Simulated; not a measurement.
**Mg2ZnO3: a relaxation**

The task: find the equilibrium cell of Mg2ZnO3.

Program: an electronic-structure code. Level of theory: DFT LDA, scalar-relativistic, plane waves, PAW. These are calculated values, not measurements.

## 1. The starting structure

Symmetry: P-3m1, No. 164, trigonal system. Conventional cell: a = 3.033 Å, b = 3.033 Å, c = 7.403 Å, α = 90.00°, β = 90.00°, γ = 120.00°. Around Mg (site symmetry 3m) lie 6 O at 2.12 to 2.14 Å. Around Zn (site symmetry -3m) lie 6 O at 2.17 Å. Around O (site symmetry 3m) lie 3 Mg at 2.12 Å and 3 Zn at 2.17 Å. O (site symmetry -3m) is surrounded by 6 Mg at 2.14 Å.

Structure file:

```
CELL_PARAMETERS angstrom
3.03300 0.00000 0.00000
-1.51650 2.62665 0.00000
0.00000 0.00000 7.40332
ATOMIC_POSITIONS crystal
Mg 0.33333 0.66667 0.66580
Mg 0.66667 0.33333 0.33420
Zn 0.00000 0.00000 0.00000
O 0.33333 0.66667 0.17262
O 0.66667 0.33333 0.82738
O 0.00000 0.00000 0.50000
```

Source of the structure: the Materials Project (structure only).

## 2. A first look at the start

input.yaml reads:

```yaml
crystal:
  lattice:
    - [3.032998591, 0.0, 0.0]
    - [-1.5164992955, 2.6266538294, 0.0]
    - [0.0, 0.0, 7.403316]
  atoms:
    - { symbol: Mg, position: [0.33333333, 0.66666667, 0.6658] }
    - { symbol: Mg, position: [0.66666667, 0.33333333, 0.3342] }
    - { symbol: Zn, position: [0.0, 0.0, 0.0] }
    - { symbol: O, position: [0.33333333, 0.66666667, 0.172619] }
    - { symbol: O, position: [0.66666667, 0.33333333, 0.827381] }
    - { symbol: O, position: [0.0, 0.0, 0.5] }
basis:
  ecutwfc: 420
kpoints:
  mp_grid: { grid: [6, 6, 4] }
hamiltonian:
  xc: lda
scf:
  occupations: { method: gaussian, width: 0.1 }
output:
  forces: true
  stress: true
  eigenvalues: true
```

Run with:

```bash
dft run input.yaml --threads 1 --pin off --max-ram 2560MiB --backend cpu --events-out ev --progress --plain --runs-dir out
```

What it wrote, cut to the lines that bear on the results:

```text
Warning: RAYON_NUM_THREADS=1 ignored (pool sized by the plan → 1); use --threads N
[...]
Pseudopotentials: kind: paw
Pseudopotential: Mg, paw, valence charge 10, recommended cutoff 420 eV (normal), Mg.paw
Pseudopotential: Zn, paw, valence charge 12, recommended cutoff 420 eV (normal), Zn.paw
Pseudopotential: O, paw, valence charge 6, recommended cutoff 420 eV (normal), O.paw
Functional definition: SPW92
[...]
Crystal: 6 atoms, lattice volume = 58.980 Å³
Basis set: ecut = 420 eV, 1165 PW (Γ)
Bands: 31, of which v1, the nominal top of the filled ones, is band 25 counted from 1 (24 counted from 0)
Symmetry: 12 space group operations
Space group: P-3m1 (ITA 164), of the structure as read, at distance tolerance 3.9e-5 Å
[...]
SCF converged after 8 iterations
Free energy (F): -8721.718431 eV
[...]
E sigma→0 (E₀):  -8721.718431 eV
Fermi energy:    9.372876 eV
[...]
--- Forces (eV/Å), atoms counted from 1 ---
  atom   1  Mg     0.00000000     0.00000000     0.01478625
  atom   2  Mg    -0.00000000     0.00000000    -0.01478625
  atom   3  Zn    -0.00000000     0.00000000     0.00000000
  atom   4  O     -0.00000000    -0.00000000    -0.22093322
  atom   5  O     -0.00000000     0.00000000     0.22093322
  atom   6  O      0.00000000    -0.00000000     0.00000000
[...]
--- Stress (GPa, compression-positive) ---
      -11.828603       0.000000      -0.000000
       -0.000000     -11.828603      -0.000000
       -0.000000      -0.000000     -12.011264
  P = ⅓ Tr σ = -11.8895 GPa (-118.895 kbar)
--- Band table (eV; the first three rows and the last of 24) ---
[...]
```

Run time: 2.7 s. Hardware: 1 thread of Arm Neoverse V1, shared host; peak memory 0.32 GiB.

From the probe: pressure -11.9 GPa, largest force 0.22 eV/Å, gap on this mesh 2.83 eV. Stress or forces are large, so a loose relaxation on a coarse mesh comes first.

(Part 1 of 3 ends here.)
